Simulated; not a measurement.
# GeH6NOSb: trial inputs and their diagnosis

Aim: try 3 inputs for GeH6NOSb as typed, read how each ends, and find what has to change.

Program: an electronic-structure code, Gaussian basis. Level of theory: the settings change from run to run. These are calculated values, not measurements.

## 1. The molecule

An earlier PBE0-D4 in a triple-zeta def2 set relaxation fixed the geometry. Sb takes a core potential in def2 sets; no spin-orbit term is included.

SMILES `[NH2][GeH]([OH])[SbH2]`, 10 atoms, charge 0, spin multiplicity 1.

Atoms are counted from 1 here; the program's logs count them from 0.

Bond lengths: N1–Ge2 1.825 Å, N1–H5 1.010 Å, N1–H6 1.011 Å, Ge2–O3 1.784 Å, Ge2–Sb4 2.646 Å, Ge2–H7 1.546 Å, O3–H8 0.960 Å, Sb4–H9 1.708 Å, Sb4–H10 1.709 Å. Angles: Ge2–N1–H5 114.9°, Ge2–N1–H6 114.2°, H5–N1–H6 109.1°, N1–Ge2–O3 102.5°, N1–Ge2–Sb4 118.2°, N1–Ge2–H7 106.6°, O3–Ge2–Sb4 106.9°, O3–Ge2–H7 111.2°, Sb4–Ge2–H7 111.0°, Ge2–O3–H8 112.6°, Ge2–Sb4–H9 89.8°, Ge2–Sb4–H10 89.8°, H9–Sb4–H10 91.5°.

## 2. Attempt 1

in.yaml

```yaml
crystal:
  periodic: [false, false, false]
  atoms:
    - {symbol: N, position_ang: [-1.395193, -0.047437, -0.977323]}
    - {symbol: Ge, position_ang: [0.249335, -0.560663, -0.375399]}
    - {symbol: O, position_ang: [-0.117675, -2.055100, 0.527480]}
    - {symbol: Sb, position_ang: [1.528968, 1.050828, 1.288212]}
    - {symbol: H, position_ang: [-2.012036, 0.319877, -0.266262]}
    - {symbol: H, position_ang: [-1.368288, 0.596531, -1.755651]}
    - {symbol: H, position_ang: [1.105865, -0.858705, -1.627787]}
    - {symbol: H, position_ang: [0.603099, -2.326446, 1.099842]}
    - {symbol: H, position_ang: [0.034421, 1.528608, 1.963855]}
    - {symbol: H, position_ang: [1.454504, 2.301209, 0.125933]}
basis:
  gaussian: {orbitals: cc-pVTZ-PP}
magnetization: {spin_polarized: true, initial_magnetization: 0}
hamiltonian: {xc: {name: revPBE}, dispersion: d3bj}
scf: {lower_state_search: off}
```

On the command line:

```
$ dft run in.yaml --threads 4 --pin off --events-out ev --progress --plain --max-ram 10444MiB
```

The program printed:

```text
Functional definition: revPBE
  name "revPBE"
  cite "Zhang & Yang, Phys. Rev. Lett. 80, 890 (1998) doi:10.1103/PhysRevLett.80.890"
  cite "Perdew, Burke & Ernzerhof, Phys. Rev. Lett. 77, 3865 (1996) doi:10.1103/PhysRevLett.77.3865"
  parameter kappa = 1.245
  parameter beta = 0.06672455060314922
  exchange = pbe_x(kappa = kappa, mu = beta*pi^2/3)
  correlation = pbe_c(beta = beta)
these checks for a lower state are left out or cut short: stability, starts, cluster_reference, orbital_swaps, neighbouring_geometries, increment
Error: <dir> the basis set cc-pVTZ-PP has no functions for N
```

Run time: 0.05 s. Hardware: 4 threads of Intel Xeon Platinum 8488C, shared host.

What is wrong: Refused before any calculation. The basis set is misnamed or doesn't suit the job. Fix: name an orbital basis set that the library holds for every element here.

## 3. Attempt 2

in.yaml

```yaml
crystal:
  periodic: [false, false, false]
  atoms:
    - {symbol: N, position_ang: [-1.562616, -0.053129, -1.094602]}
    - {symbol: Ge, position_ang: [0.279255, -0.627943, -0.420446]}
    - {symbol: O, position_ang: [-0.131796, -2.301712, 0.590778]}
    - {symbol: Sb, position_ang: [1.712444, 1.176928, 1.442798]}
    - {symbol: H, position_ang: [-2.253480, 0.358262, -0.298213]}
    - {symbol: H, position_ang: [-1.532483, 0.668115, -1.966329]}
    - {symbol: H, position_ang: [1.238569, -0.961750, -1.823122]}
    - {symbol: H, position_ang: [0.675470, -2.605620, 1.231823]}
    - {symbol: H, position_ang: [0.038552, 1.712041, 2.199518]}
    - {symbol: H, position_ang: [1.629044, 2.577354, 0.141045]}
basis:
  gaussian: {orbitals: def2-TZVPD}
hamiltonian: {xc: {name: HF}}
correlation: {active_space: {window: {electrons: 3, orbitals: 2}}}
output: {forces: true}
```

The command is unchanged.

The program printed:

```text
Functional definition: HF
  name "HF"
  cite "Fock, Z. Phys. 61, 126 (1930) doi:10.1007/BF01340294"
  parent pbe
  exchange = exact_x
  correlation = 0
1796 factors; integrals over basis functions are off by at most 1.1e-3 eV
mean field evaluation 1: about -66591.8989 eV, gradient 5.0e1 eV
mean field evaluation 2: about -66591.9580 eV, gradient 5.0e1 eV
mean field evaluation 4: about -66597.3965 eV, gradient 3.9e0 eV
mean field evaluation 8: about -66597.4926 eV, gradient 6.1e-1 eV
mean field evaluation 16: about -66579.7607 eV, gradient 5.5e1 eV
mean field -66597.49461712 eV, -2447.4127857760 hartree, gradient 1.8e-6 eV, S^2 0.000000; 1 other end points of the search recorded, 0 dependent functions left out
reference -66597.49461712 eV, -2447.4127857760 hartree; 38, 38 occupied and 203, 203 virtual orbitals, 1796 factors
Error: 3 electrons in 2 orbitals form no window around the highest filled level of the reference
```

Run time: 3.8 s. Hardware: 4 threads of Intel Xeon Platinum 8488C, shared host; peak memory 0.77 GiB.

What is wrong: The run stopped with an error. The active space doesn't fit the electrons. Its coordinates are also moved off the relaxed structure (shortest distance 1.07 Å, against 0.96 Å), and have to be restored too. Cure: choose a window whose electrons and orbitals fit the reference.

## 4. Attempt 3

in.yaml

```yaml
crystal:
  periodic: [false, false, false]
  atoms:
    - {symbol: N, position_ang: [-1.395193, -0.047437, -0.977323]}
    - {symbol: Ge, position_ang: [0.249335, -0.560663, -0.375399]}
    - {symbol: O, position_ang: [-0.117675, -2.055100, 0.527480]}
    - {symbol: Sb, position_ang: [1.528968, 1.050828, 1.288212]}
    - {symbol: H, position_ang: [-2.012036, 0.319877, -0.266262]}
    - {symbol: H, position_ang: [-1.368288, 0.596531, -1.755651]}
    - {symbol: H, position_ang: [1.105865, -0.858705, -1.627787]}
    - {symbol: H, position_ang: [0.603099, -2.326446, 1.099842]}
    - {symbol: H, position_ang: [0.034421, 1.528608, 1.963855]}
    - {symbol: H, position_ang: [1.454504, 2.301209, 0.125933]}
basis:
  gaussian: {orbitals: def2-mTZVPP, fitting: {mean_field: cc-pVTZ-jkfit}}
magnetization: {spin_polarized: true, initial_magnetization: 1}
hamiltonian: {xc: {name: HF}}
correlation: {method: rpa, electrons: all}
```

Launched as before.

The program printed:

```text
Error: a molecule whose nuclei and cores have a total charge of 76 cannot have a net charge of 0 together with 1 unpaired electrons
```

Run time: 0.05 s. Hardware: 4 threads of Intel Xeon Platinum 8488C, shared host.

**Diagnosis.** The program refused the input. The number of unpaired electrons doesn't fit the electron count. Cure: make charge and initial_magnetization agree: an even electron count takes an even number of unpaired electrons.

## 5. Summary

```
attempt              level                ended                                                            cause    time
      1  revPBE/cc-pVTZ-PP              refused                the basis set is misnamed or doesn't suit the job  0.05 s
      2      HF/def2-TZVPD  stopped by an error                       the active space doesn't fit the electrons   3.8 s
      3    RPA/def2-mTZVPP              refused  the number of unpaired electrons doesn't fit the electron count  0.05 s
```

2 refused, 1 stopped by an error. A refusal costs next to no computing time.
